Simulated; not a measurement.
Program: an electronic-structure code.

input.yaml

```yaml
accuracy: low
crystal:
  lattice:
    - [-2.900765, -5.024272, 0.0]
    - [4.351147, -2.512136, 0.0]
    - [0.0, 0.0, 5.694056]
  atoms:
    - { symbol: W, position: [0.75, 0.5, 0.0] }
    - { symbol: C, position: [0.5, 0.6666667, 0.25] }
    - { symbol: W, position: [0.75, 0.5, 0.5] }
    - { symbol: C, position: [0.5, 0.6666667, 0.75] }
    - { symbol: W, position: [0.5, 0.0, 0.0] }
    - { symbol: C, position: [0.25, 0.1666667, 0.25] }
    - { symbol: W, position: [0.5, 0.0, 0.5] }
    - { symbol: C, position: [0.25, 0.1666667, 0.75] }
    - { symbol: W, position: [0.25, 0.5, 0.0] }
    - { symbol: C, position: [0.0, 0.6666667, 0.25] }
    - { symbol: W, position: [0.25, 0.5, 0.5] }
    - { symbol: C, position: [0.0, 0.6666667, 0.75] }
    - { symbol: W, position: [0.0, 0.0, 0.0] }
    - { symbol: C, position: [0.75, 0.1666667, 0.25] }
    - { symbol: W, position: [0.0, 0.0, 0.5] }
    - { symbol: C, position: [0.75, 0.1666667, 0.75] }
basis:
  ecutwfc: 420.0
kpoints:
  mp_grid: { grid: [3, 3, 3] }
hamiltonian:
  xc: pbe
scf:
  occupations: { method: fermi_dirac, width: 0.3 }
  lower_state_search: "off"
  max_iter: 79
md:
  timestep: 1000.0
  n_steps: 25
  ensemble: nvt_langevin
  temperature: 300.0
  initial_velocities: maxwell_boltzmann
  seed: 405464
  friction: 0.02
```

Run as:

```bash
$ dft run input.yaml --threads 2 --pin off --max-ram 5120MiB --backend cpu --events-out ev --progress --plain --runs-dir out
```

**Question.** Is this a sound run?

**Answer.** The time step is many times too long. The program accepted the input, but its numbers aren't properties of this system. The calculation hadn't finished when its time ran out.

```
md step     0: t =     0.00 fs  T =   281.3 K  F+E_penalty+E_count = -85088.79392640 eV  E_kin = 0.581670 eV  (6 SCF iters)
md step     1: t =  1000.00 fs  T = 613813472570.2 K  F+E_penalty+E_count = -83940.89312162 eV  E_kin = 1269464460.943634 eV  (12 SCF iters)
```

The PBE dynamics run behind this (16 atoms in its input) was stopped at its time limit after 4.2 min of wall time on 2 threads of Intel Xeon Platinum 8488C (Sapphire Rapids), with a peak memory of 0.61 GiB. The host was shared, so the time is rough. The program was a development build.
